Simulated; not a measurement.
# Rh: element swaps in one structure, part 3 of 4

Aim: put other elements on the sites of Rh (Rh → Ir; Rh → Ru), relax each crystal within the symmetry of the start, and see how size, gap and stability follow.

DFT PBEsol, scalar-relativistic, plane waves, PAW.

## Step 8: Coarse relaxation (Ru)

input.yaml

```yaml
crystal:
  lattice:
    - [2.7265753519, 0.0, 0.0]
    - [-1.363287676, 2.3612835201, 0.0]
    - [0.0, 0.0, 8.8939686287]
  atoms:
    - { symbol: Ru, position: [0.0, 0.0, 0.0] }
    - { symbol: Ru, position: [0.3333333333, 0.6666666667, 0.25] }
    - { symbol: Ru, position: [0.0, 0.0, 0.5] }
    - { symbol: Ru, position: [0.6666666667, 0.3333333333, 0.75] }
basis:
  ecutwfc: 420
kpoints:
  mp_grid: { grid: [12, 12, 2] }
hamiltonian:
  xc: pbesol
scf:
  occupations: { method: gaussian, width: 0.1 }
output:
  forces: true
  stress: true
  eigenvalues: true
relax:
  adjacent_minimum: "off"
  f_tol: 0.05
  max_steps: 60
  cell: { stress_tol: 0.5 }
```

Launch:

```console
> dft run input.yaml --threads 1 --pin off --max-ram 2560MiB --backend cpu --events-out ev --progress --plain --runs-dir out
```

The program printed:

```text
Warning: RAYON_NUM_THREADS=1 ignored (pool sized by the plan → 1); use --threads N
Engine: dft, x86_64-unknown-linux-gnu
Pseudopotentials: kind: paw
Pseudopotential: Ru, paw, valence charge 16, recommended cutoff 420 eV (normal), Ru.paw
Functional definition: PBEsol
  exchange = pbesol_x
  correlation = pbesol_c
Crystal: 4 atoms, lattice volume = 57.261 Å³
Basis set: ecut = 420 eV, 1151 PW (Γ), exchange–correlation on 40×40×120 points (8 copies of the dense FFT grid, shifted against one another)
Bands: 39, of which v1, the nominal top of the filled ones, is band 32 counted from 1 (31 counted from 0)
Symmetry: 24 space group operations
Space group: P63/mmc (ITA 194), of the structure as read, at distance tolerance 3.9e-5 Å
k-points: 38 of 288
Non-local potential: Ru, projectors of the file, l = 0: 3, l = 1: 2, l = 2: 2, l = 3: 1
PAW form: soft (Blöchl's): semilocal exchange-correlation on the pseudo side does not see the compensation charge
PAW frozen core: Ru, regenerated for the run's functional, and the local potential with it (the file was generated under x = pbe(κ = 0.804, μ = 0.2195149727645171), c = pbe(β = 0.06672455060314922))
PAW one-centre angular grid: Ru, 590 points (default); XC on 64 Gauss nodes
Initial density: superposition of atomic densities (neutral atoms: chi_scale 0, normalization atom), corrected by the library's trained network
Initial wavefunctions: pseudopotential atomic-orbital guess
Functional: x = pbesol(κ = 0.804, μ = 0.12345679012345678), c = pbesol(β = 0.046)
SCF iter   1: F=—  HF=-23265.527174 eV  |F-HF|=—  |Δ(HF+E_count)|=         —  Δρ=1.14e-2  dr2=3.76e-2  ethr=1.77e-3  ⟨swp⟩=5.0  Hψ=4941  notcnv=0
preconditioner: auto → Kerker (q_TF=auto, 2.779 Å⁻¹)  [metal: Δε(μ)=0.061 eV  Ē_g=4.927 eV  σ=0.100 eV  W_gap=0.33  n_scr=24 (ndim 8)  ℏωp=27.8 eV  f_vac=0.000  D(μ)=3.83/eV (n_scr^D=50)]
SCF iter   2: F=—  HF=-23265.521863 eV  |F-HF|=—  |Δ(HF+E_count)|=   5.31e-3  Δρ=5.60e-3  dr2=7.94e-3  ethr=5.88e-5  ⟨swp⟩=2.7  Hψ=2857  notcnv=0
SCF iter   3: F=—  HF=-23265.519940 eV  |F-HF|=—  |Δ(HF+E_count)|=   1.92e-3  Δρ=7.84e-4  dr2=1.55e-4  ethr=1.24e-5  ⟨swp⟩=2.1  Hψ=2102  notcnv=0
SCF iter   4: F=—  HF=-23265.519932 eV  |F-HF|=—  |Δ(HF+E_count)|=   7.64e-6  Δρ=1.02e-4  dr2=5.61e-6  ethr=2.43e-7  ⟨swp⟩=2.6  Hψ=2491  notcnv=0
SCF iter   5: F=—  HF=-23265.519959 eV  |F-HF|=—  |Δ(HF+E_count)|=   2.67e-5  Δρ=2.50e-5  dr2=3.52e-7  ethr=8.77e-9  ⟨swp⟩=2.3  Hψ=2049  notcnv=0
SCF iter   6: F=-23265.519959 eV  HF=-23265.519959 eV  |F-HF|=1.43e-8  |Δ(HF+E_count)|=   5.72e-8  Δρ=5.50e-6  dr2=2.22e-8  ethr=1.56e-10  ⟨swp⟩=6.4  Hψ=5770  notcnv=0
SCF 1 converged in 6 iterations: F = -23265.519959 eV  dr2 = 2.22e-8
relax step   1: F+E_penalty+E_count = -23265.51995904 eV  Δ(F+E_penalty+E_count) = +0.000e0 eV  max|allowed force component| = 1.850e-17 eV/Å  Δτ_max = 0.0000 Å  P = -20.296 GPa  Ω = 57.261 Å³  (6 SCF iters, dr2 threshold 1.00e-7 eV, accepted)
Crystal: 4 atoms, lattice volume = 49.965 Å³
Basis set: ecut = 420 eV, 1007 PW (Γ), exchange–correlation on 40×40×120 points (8 copies of the dense FFT grid, shifted against one another)
Initial density: handed on by an earlier stage of this run
Initial wavefunctions: those handed on with the density
iter 1 solved again at ethr=5.73e-5 eV; its pass at ethr=3.10e-3 eV (dr2=3.67e-2 eV) is discarded
SCF iter   1: F=—  HF=-23265.520729 eV  |F-HF|=—  |Δ(HF+E_count)|=         —  Δρ=1.03e-2  dr2=3.67e-2  ethr=5.73e-5  ⟨swp⟩=1.1  Hψ=7754  notcnv=0
preconditioner: auto → Kerker (q_TF=auto, 2.843 Å⁻¹)  [metal: Δε(μ)=0.061 eV  Ē_g=5.911 eV  σ=0.100 eV  W_gap=0.33  n_scr=12 (ndim 8)  ℏωp=29.7 eV  f_vac=0.000  D(μ)=3.56/eV (n_scr^D=50)]
SCF iter   2: F=—  HF=-23265.515992 eV  |F-HF|=—  |Δ(HF+E_count)|=   4.74e-3  Δρ=5.97e-3  dr2=1.06e-2  ethr=5.73e-5  ⟨swp⟩=1.5  Hψ=1743  notcnv=0
SCF iter   3: F=—  HF=-23265.514897 eV  |F-HF|=—  |Δ(HF+E_count)|=   1.09e-3  Δρ=7.61e-4  dr2=1.13e-4  ethr=1.65e-5  ⟨swp⟩=2.0  Hψ=2077  notcnv=0
SCF iter   4: F=—  HF=-23265.514940 eV  |F-HF|=—  |Δ(HF+E_count)|=   4.33e-5  Δρ=9.15e-5  dr2=2.12e-6  ethr=1.76e-7  ⟨swp⟩=2.4  Hψ=2464  notcnv=0
iter 5 did not close the SCF: its close was put off for the readings that it lacked (scf_convergence_deferred on its scf_iter line)
SCF iter   5: F=-23265.514941 eV  HF=-23265.514941 eV  |F-HF|=3.00e-8  |Δ(HF+E_count)|=   3.61e-7  Δρ=1.84e-5  dr2=1.21e-7  ethr=3.32e-9  ⟨swp⟩=2.5  Hψ=2553  notcnv=0
SCF iter   6: F=-23265.514941 eV  HF=-23265.514941 eV  |F-HF|=1.16e-9  |Δ(HF+E_count)|=   1.70e-8  Δρ=3.43e-6  dr2=3.95e-9  ethr=1.89e-10  ⟨swp⟩=2.2  Hψ=4370  notcnv=0
SCF 2 converged in 6 iterations: F = -23265.514941 eV  dr2 = 3.95e-9
relax step   2: F+E_penalty+E_count = -23265.51494052 eV  Δ(F+E_penalty+E_count) = +5.019e-3 eV  max|allowed force component| = 4.568e-17 eV/Å  Δτ_max = 0.0000 Å  P = +26.804 GPa  Ω = 49.965 Å³  energy of the carried Pulay correction = +1.730e-3 eV  (6 SCF iters, dr2 threshold 4.00e-7 eV, rejected (line search))
Crystal: 4 atoms, lattice volume = 53.872 Å³
Basis set: ecut = 420 eV, 1079 PW (Γ), exchange–correlation on 40×40×120 points (8 copies of the dense FFT grid, shifted against one another)
iter 1 solved again at ethr=1.65e-5 eV; its pass at ethr=3.10e-3 eV (dr2=1.06e-2 eV) is discarded
SCF iter   1: F=—  HF=-23265.780301 eV  |F-HF|=—  |Δ(HF+E_count)|=         —  Δρ=5.40e-3  dr2=1.06e-2  ethr=1.65e-5  ⟨swp⟩=2.8  Hψ=7323  notcnv=0
preconditioner: auto → Kerker (q_TF=auto, 2.808 Å⁻¹)  [metal: Δε(μ)=0.068 eV  Ē_g=5.315 eV  σ=0.100 eV  W_gap=0.37  n_scr=24 (ndim 8)  ℏωp=28.6 eV  f_vac=0.000  D(μ)=3.64/eV (n_scr^D=50)]
SCF iter   2: F=—  HF=-23265.779553 eV  |F-HF|=—  |Δ(HF+E_count)|=   7.48e-4  Δρ=3.17e-3  dr2=3.08e-3  ethr=1.65e-5  ⟨swp⟩=1.3  Hψ=1597  notcnv=0
SCF iter   3: F=—  HF=-23265.779398 eV  |F-HF|=—  |Δ(HF+E_count)|=   1.55e-4  Δρ=4.01e-4  dr2=5.28e-5  ethr=4.82e-6  ⟨swp⟩=2.2  Hψ=2018  notcnv=0
SCF iter   4: F=—  HF=-23265.779445 eV  |F-HF|=—  |Δ(HF+E_count)|=   4.66e-5  Δρ=7.43e-5  dr2=1.64e-6  ethr=8.25e-8  ⟨swp⟩=2.1  Hψ=2117  notcnv=0
SCF iter   5: F=—  HF=-23265.779441 eV  |F-HF|=—  |Δ(HF+E_count)|=   3.69e-6  Δρ=1.24e-5  dr2=6.05e-8  ethr=2.56e-9  ⟨swp⟩=2.1  Hψ=2206  notcnv=0
SCF iter   6: F=—  HF=-23265.779441 eV  |F-HF|=—  |Δ(HF+E_count)|=   5.10e-9  Δρ=3.51e-6  dr2=5.31e-9  ethr=6.25e-12  ⟨swp⟩=4.8  Hψ=5565  notcnv=0
SCF iter   7: F=-23265.779441 eV  HF=-23265.779441 eV  |F-HF|=3.27e-11  |Δ(HF+E_count)|=   1.40e-9  Δρ=5.41e-7  dr2=9.49e-11  ethr=6.25e-12  ⟨swp⟩=3.9  Hψ=4573  notcnv=0
SCF 3 converged in 7 iterations: F = -23265.779441 eV  dr2 = 9.49e-11
relax step   3: F+E_penalty+E_count = -23265.77944084 eV  Δ(F+E_penalty+E_count) = -2.595e-1 eV  max|allowed force component| = 1.850e-17 eV/Å  Δτ_max = 0.0000 Å  P = -2.985 GPa  Ω = 53.872 Å³  energy of the carried Pulay correction = +7.754e-4 eV  (7 SCF iters, accepted)
Crystal: 4 atoms, lattice volume = 53.328 Å³
Basis set: ecut = 420 eV, 1067 PW (Γ), exchange–correlation on 40×40×120 points (8 copies of the dense FFT grid, shifted against one another)
iter 1 solved again at ethr=4.00e-7 eV; its pass at ethr=3.10e-3 eV (dr2=2.56e-4 eV) is discarded
SCF iter   1: F=—  HF=-23265.783973 eV  |F-HF|=—  |Δ(HF+E_count)|=         —  Δρ=7.85e-4  dr2=2.44e-4  ethr=4.00e-7  ⟨swp⟩=2.0  Hψ=6249  notcnv=0
preconditioner: auto → Kerker (q_TF=auto, 2.813 Å⁻¹)  [metal: Δε(μ)=0.065 eV  Ē_g=5.400 eV  σ=0.100 eV  W_gap=0.35  n_scr=12 (ndim 8)  ℏωp=28.8 eV  f_vac=0.000  D(μ)=3.65/eV (n_scr^D=50)]
SCF iter   2: F=—  HF=-23265.783996 eV  |F-HF|=—  |Δ(HF+E_count)|=   2.22e-5  Δρ=4.56e-4  dr2=7.01e-5  ethr=3.81e-7  ⟨swp⟩=1.9  Hψ=1920  notcnv=0
SCF iter   3: F=—  HF=-23265.783988 eV  |F-HF|=—  |Δ(HF+E_count)|=   7.87e-6  Δρ=5.96e-5  dr2=8.07e-7  ethr=1.10e-7  ⟨swp⟩=2.0  Hψ=2062  notcnv=0
iter 4 did not close the SCF: its close was put off for the readings that it lacked (scf_convergence_deferred on its scf_iter line)
SCF iter   4: F=-23265.783988 eV  HF=-23265.783988 eV  |F-HF|=2.47e-9  |Δ(HF+E_count)|=   5.09e-9  Δρ=7.56e-6  dr2=1.61e-8  ethr=1.26e-9  ⟨swp⟩=2.1  Hψ=2537  notcnv=0
iter 5 did not close the SCF: its close was put off for the readings that it lacked (scf_convergence_deferred on its scf_iter line)
SCF iter   5: F=-23265.783988 eV  HF=-23265.783988 eV  |F-HF|=2.80e-10  |Δ(HF+E_count)|=   2.46e-9  Δρ=1.37e-6  dr2=8.33e-10  ethr=2.51e-11  ⟨swp⟩=1.5  Hψ=1734  notcnv=0
SCF iter   6: F=-23265.783988 eV  HF=-23265.783988 eV  |F-HF|=2.55e-11  |Δ(HF+E_count)|=  1.31e-10  Δρ=3.65e-7  dr2=5.27e-11  ethr=1.30e-12  ⟨swp⟩=1.1  Hψ=4165  notcnv=0
SCF 4 converged in 6 iterations: F = -23265.783988 eV  dr2 = 5.27e-11
relax step   4: F+E_penalty+E_count = -23265.78398779 eV  Δ(F+E_penalty+E_count) = -4.547e-3 eV  max|allowed force component| = 6.708e-17 eV/Å  Δτ_max = 0.0000 Å  P = +0.449 GPa  Ω = 53.328 Å³  energy of the carried Pulay correction = +9.043e-4 eV  (6 SCF iters, dr2 threshold 4.00e-7 eV, accepted)
Crystal: 4 atoms, lattice volume = 53.398 Å³
iter 1 solved again at ethr=6.06e-9 eV; its pass at ethr=3.10e-3 eV (dr2=3.88e-6 eV) is discarded
SCF iter   1: F=—  HF=-23265.784015 eV  |F-HF|=—  |Δ(HF+E_count)|=         —  Δρ=1.00e-4  dr2=3.94e-6  ethr=6.06e-9  ⟨swp⟩=2.0  Hψ=6127  notcnv=0
preconditioner: auto → Kerker (q_TF=auto, 2.812 Å⁻¹)  [metal: Δε(μ)=0.065 eV  Ē_g=5.389 eV  σ=0.100 eV  W_gap=0.35  n_scr=12 (ndim 8)  ℏωp=28.7 eV  f_vac=0.000  D(μ)=3.65/eV (n_scr^D=50)]
SCF iter   2: F=—  HF=-23265.784070 eV  |F-HF|=—  |Δ(HF+E_count)|=   5.41e-5  Δρ=5.85e-5  dr2=1.14e-6  ethr=6.06e-9  ⟨swp⟩=1.8  Hψ=1898  notcnv=0
iter 3 did not close the SCF: its close was put off for the readings that it lacked (scf_convergence_deferred on its scf_iter line)
SCF iter   3: F=-23265.784069 eV  HF=-23265.784069 eV  |F-HF|=2.55e-10  |Δ(HF+E_count)|=   1.21e-7  Δρ=7.43e-6  dr2=1.26e-8  ethr=1.78e-9  ⟨swp⟩=2.0  Hψ=2063  notcnv=0
iter 4 did not close the SCF: its close was put off for the readings that it lacked (scf_convergence_deferred on its scf_iter line)
SCF iter   4: F=-23265.784069 eV  HF=-23265.784069 eV  |F-HF|=5.09e-11  |Δ(HF+E_count)|=  2.44e-10  Δρ=9.83e-7  dr2=2.63e-10  ethr=1.97e-11  ⟨swp⟩=2.2  Hψ=2627  notcnv=0
iter 5 did not close the SCF: its close was put off for the readings that it lacked (scf_convergence_deferred on its scf_iter line)
SCF iter   5: F=-23265.784069 eV  HF=-23265.784069 eV  |F-HF|=7.28e-12  |Δ(HF+E_count)|=  6.55e-11  Δρ=1.72e-7  dr2=1.29e-11  ethr=1.00e-12  ⟨swp⟩=1.2  Hψ=1494  notcnv=0
SCF iter   6: F=-23265.784069 eV  HF=-23265.784069 eV  |F-HF|=7.28e-12  |Δ(HF+E_count)|=    0.00e0  Δρ=4.81e-8  dr2=8.83e-13  ethr=1.00e-12  ⟨swp⟩=1.0  Hψ=3119  notcnv=0
SCF 5 converged in 6 iterations: F = -23265.784069 eV  dr2 = 8.83e-13
relax step   5: F+E_penalty+E_count = -23265.78406943 eV  Δ(F+E_penalty+E_count) = -8.164e-5 eV  max|allowed force component| = 2.197e-17 eV/Å  Δτ_max = 0.0000 Å  P = -0.004 GPa  Ω = 53.398 Å³  energy of the carried Pulay correction = +8.876e-4 eV  (6 SCF iters, dr2 threshold 4.00e-7 eV, accepted)
Basis set: ecut = 420 eV, 1067 PW (Γ), exchange–correlation on 36×36×120 points (8 copies of the dense FFT grid, shifted against one another)
Initial wavefunctions: pseudopotential atomic-orbital guess (no wavefunctions were taken with the density)
iter 1 solved again at ethr=3.97e-8 eV; its pass at ethr=3.10e-3 eV (dr2=2.54e-5 eV) is discarded
SCF iter   1: F=—  HF=-23265.782753 eV  |F-HF|=—  |Δ(HF+E_count)|=         —  Δρ=1.69e-4  dr2=2.38e-6  ethr=3.97e-8  ⟨swp⟩=3.1  Hψ=9282  notcnv=0
SCF iter   2: F=—  HF=-23265.782811 eV  |F-HF|=—  |Δ(HF+E_count)|=   5.81e-5  Δρ=8.81e-5  dr2=5.94e-7  ethr=3.73e-9  ⟨swp⟩=1.8  Hψ=2442  notcnv=0
SCF iter   3: F=—  HF=-23265.782811 eV  |F-HF|=—  |Δ(HF+E_count)|=   8.63e-8  Δρ=5.65e-6  dr2=5.29e-9  ethr=9.29e-10  ⟨swp⟩=3.0  Hψ=2712  notcnv=0
iter 4 did not close the SCF: its close was put off for the readings that it lacked (scf_convergence_deferred on its scf_iter line)
SCF iter   4: F=-23265.782811 eV  HF=-23265.782811 eV  |F-HF|=2.18e-11  |Δ(HF+E_count)|=  1.24e-10  Δρ=3.52e-7  dr2=5.50e-11  ethr=8.26e-12  ⟨swp⟩=2.0  Hψ=2649  notcnv=0
iter 5 did not close the SCF: its close was put off for the readings that it lacked (scf_convergence_deferred on its scf_iter line)
SCF iter   5: F=-23265.782811 eV  HF=-23265.782811 eV  |F-HF|=3.64e-12  |Δ(HF+E_count)|=  3.64e-12  Δρ=7.05e-8  dr2=1.61e-12  ethr=1.00e-12  ⟨swp⟩=1.6  Hψ=1525  notcnv=0
iter 6 did not close the SCF: its close was put off for the readings that it lacked (scf_convergence_deferred on its scf_iter line)
SCF iter   6: F=-23265.782811 eV  HF=-23265.782811 eV  |F-HF|=7.28e-12  |Δ(HF+E_count)|=  3.64e-12  Δρ=1.14e-8  dr2=4.45e-14  ethr=1.00e-12  ⟨swp⟩=1.0  Hψ=1482  notcnv=0
iter 7 did not close the SCF: its close was put off for the readings that it lacked (scf_convergence_deferred on its scf_iter line)
SCF iter   7: F=-23265.782811 eV  HF=-23265.782811 eV  |F-HF|=3.64e-12  |Δ(HF+E_count)|=  3.64e-12  Δρ=3.29e-9  dr2=4.30e-15  ethr=1.00e-12  ⟨swp⟩=1.0  Hψ=1482  notcnv=0
SCF iter   8: F=-23265.782811 eV  HF=-23265.782811 eV  |F-HF|=3.64e-12  |Δ(HF+E_count)|=    0.00e0  Δρ=6.92e-10  dr2=1.69e-16  ethr=1.00e-12  ⟨swp⟩=1.1  Hψ=3123  notcnv=0
SCF 6 converged in 8 iterations: F = -23265.782811 eV  dr2 = 1.69e-16
relax step   6: F+E_penalty+E_count = -23265.78281074 eV  Δ(F+E_penalty+E_count) = +1.259e-3 eV  max|allowed force component| = 9.830e-18 eV/Å  Δτ_max = 0.0000 Å  P = +0.030 GPa  Ω = 53.398 Å³  stress off target by 4.43e-2 GPa  SCF on the basis re-selected at this cell (its energy is not comparable with the rows above)  (8 SCF iters)
basis re-selected at this cell: Δ(F+E_penalty+E_count) = +1.259e-3 eV, ΔP = +0.034 GPa vs the last step (what re-selecting the basis moved, of the pressure what is left beyond the Pulay correction that the steps carried, after the strain that the cell walked since its last selection, with what the two solves' SCF thresholds leave and, on support functions, any second-order correction that the steps lacked; it is no measure of the basis error at this ecutwfc). The dense FFT grid was sized anew with the basis: this SCF ran on 18×18×60 points, the steps before it on 20×20×60, so part of this shift can come from that change (see relax.cell in the input reference). This SCF's stress stands 4.43e-2 GPa from its target on what of the cell is left free (relax.cell.stress_tol is 5.00e-1 GPa) and its largest allowed force component is 9.83e-18 eV/Å (relax.f_tol is 5.00e-2 eV/Å): within both
SCF converged after 8 iterations
Free energy (F): -23265.782811 eV
Harris-Foulkes:  -23265.782811 eV  (|F-HF|=3.64e-12)
Internal energy: -23265.764548 eV  (E = F + TS)
E sigma→0 (E₀):  -23265.773679 eV
Entropy (-TS):   -0.018263 eV (-4.566 meV/atom)
Fermi energy:    23.861615 eV
--- Per-component energies (eV) ---
  E_band       = -191.057687
  E_kinetic    = 2059.055088
  E_local      = -4960.359925  (includes V_loc(G=0)·N_el)
  E_nonlocal   = 1379.164324
  E_hartree    = 1588.569932
  E_xc         = -759.171543
  E_vxc        = -956.425359  (∫ρ·V_xc dr)
  E_paw        = -13597.756359  (= ΣΔE_a)
  E_vpaw       = -889.630807  (= ΣTr[D̂ρ^β])
  E_aug_tail   = -0.000874  (compensation charges beyond the density's cutoff)
  E_ewald      = -8976.278376
  E_core_change = 1.013184  (= ΣΔE_core)
  E_smearing   = -0.018263  (= −TS)
  E_closure    = 0.000000  (closes the sum)
  Σ components = -23265.782811   (vs F -23265.782811, Δ=0.00e0)
--- Forces (eV/Å), atoms counted from 1 ---
  atom   1  Ru    -0.00000000    -0.00000000    -0.00000000
  atom   2  Ru    -0.00000000    -0.00000000     0.00000000
  atom   3  Ru    -0.00000000     0.00000000     0.00000000
  atom   4  Ru    -0.00000000     0.00000000    -0.00000000
  max |Σ_I F_I| component: 1.39e-17 eV/Å
--- Stress (GPa, compression-positive) ---
        0.023500       0.000000       0.000000
        0.000000       0.023500       0.000000
        0.000000       0.000000       0.044270
  P = ⅓ Tr σ = 0.0304 GPa (0.304 kbar)
--- Band table (eV; the first three rows and the last of 38) ---
  k-point 0: bands = ["-49.2148", "-49.1296", "-49.0990", "-49.0122", "-19.7028", "-19.1667", "-19.1112", "-18.7385", "-18.7385", "-18.6676", "-18.6676", "-18.6527", "-18.6527", "-18.5808", "-18.5808", "-18.5476", "15.7067", "17.5285", "17.5823", "17.5898", "20.9275", "20.9329", "20.9822", "20.9822", "21.0386", "21.0386", "21.1643", "21.5249", "21.5249", "21.6478", "21.6478", "23.0687", "23.0687", "23.8110", "23.8110", "24.4530", "24.4530", "24.8312", "25.4325"]
  k-point 1: bands = ["-49.1864", "-49.1864", "-49.0414", "-49.0414", "-19.5407", "-19.5407", "-18.7235", "-18.7235", "-18.7159", "-18.7159", "-18.7159", "-18.7159", "-18.6039", "-18.6039", "-18.6039", "-18.6039", "16.3575", "16.3575", "17.6935", "17.6935", "20.8743", "20.8743", "21.1502", "21.1502", "21.1502", "21.1502", "21.3740", "21.3740", "21.3740", "21.3740", "23.0575", "23.0575", "23.4727", "23.4727", "23.4727", "23.4727", "24.9755", "24.9755", "24.9755"]
  k-point 2: bands = ["-49.2034", "-49.1211", "-49.0905", "-49.0067", "-19.6778", "-19.1739", "-19.1210", "-18.7964", "-18.7572", "-18.7079", "-18.6971", "-18.6814", "-18.6666", "-18.6401", "-18.5897", "-18.5573", "15.9722", "17.7455", "17.8294", "17.8410", "20.4442", "20.6683", "20.8470", "20.8635", "21.0419", "21.1783", "21.2000", "21.6071", "21.7384", "21.8010", "21.8434", "22.6868", "22.8474", "23.5429", "23.9069", "24.2176", "24.4188", "24.5976", "25.4696"]
  k-point 37: bands = ["-48.9856", "-48.9856", "-48.9546", "-48.9546", "-19.4511", "-19.4511", "-19.3995", "-19.3995", "-19.2671", "-19.2671", "-19.2000", "-19.2000", "-18.8745", "-18.8745", "-18.8261", "-18.8261", "18.5234", "18.5234", "19.2853", "19.2853", "19.6851", "19.6851", "19.8345", "19.8345", "20.9725", "20.9725", "20.9936", "20.9936", "22.6428", "22.6428", "23.5106", "23.5106", "25.0269", "25.0269", "25.3693", "25.3693", "31.7142", "31.7142", "31.8278"]
--- Relaxed structure (5 steps of the walk, 4 accepted, 1 SCFs on fresh bases) ---
  F+E_penalty+E_count = -23265.78281074 eV   max|allowed force component| = 9.830e-18 eV/Å   (the final SCF, on the basis selected at the relaxed cell)
  cell:  # Å, volume = 53.3977 Å³
    - [2.667583060240349, 2.8242834035079636e-11, 0.0]
    - [-1.3337915301446335, 2.310194696859055, 0.0]
    - [0.0, 0.0, 8.66474705367074]
  atoms:
    - { symbol: Ru, position: [-1.3625081913186123e-34, -2.6624745397452692e-34, 3.947405192241005e-37] }
    - { symbol: Ru, position: [0.33333333333333337, 0.666666666666667, 0.25000000000000006] }
    - { symbol: Ru, position: [-1.3680470201636936e-34, -2.717699380617807e-34, 0.5000000000000001] }
    - { symbol: Ru, position: [0.6666666666666669, 0.33333333333333337, 0.7500000000000001] }
```

It took 26 s on 1 thread of Intel Xeon Platinum 8259CL at 2.50GHz (Skylake/Cascade Lake), shared host; peak memory 0.41 GiB.

Step by step:

```csv
step,E - E(step 1) (eV/cell),largest force component (eV/Å),pressure (GPa),volume (Å³)
1,0.0000,0.0000,-20.30,57.26
2,0.0050,0.0000,26.80,49.96
3,-0.2595,0.0000,-2.98,53.87
4,-0.2640,0.0000,0.45,53.33
5,-0.2641,0.0000,0.00,53.40
6,-0.2629,0.0000,0.03,53.40
```

Step 1 is the start. Step 6 repeats the geometry before it on a plane-wave basis chosen anew for that cell, so its energy need not be comparable with the rows above. Step 2 was tried and not accepted.

|  | before | after | change |
| --- | --- | --- | --- |
| a (Å) | 2.727 | 2.668 | -2.2 % |
| b (Å) | 2.727 | 2.668 | -2.2 % |
| c (Å) | 8.894 | 8.665 | -2.6 % |
| volume (Å³/atom) | 14.32 | 13.35 | -6.7 % |
| shortest distance (Å) | 2.724 | 2.658 | -2.4 % |
| space group (0.01 Å) | P6_3/mmc | P6_3/mmc | same |

The run keeps the 24 symmetry operations of the start, so it could not have lowered the symmetry.

(Part 3 of 4 ends here.)
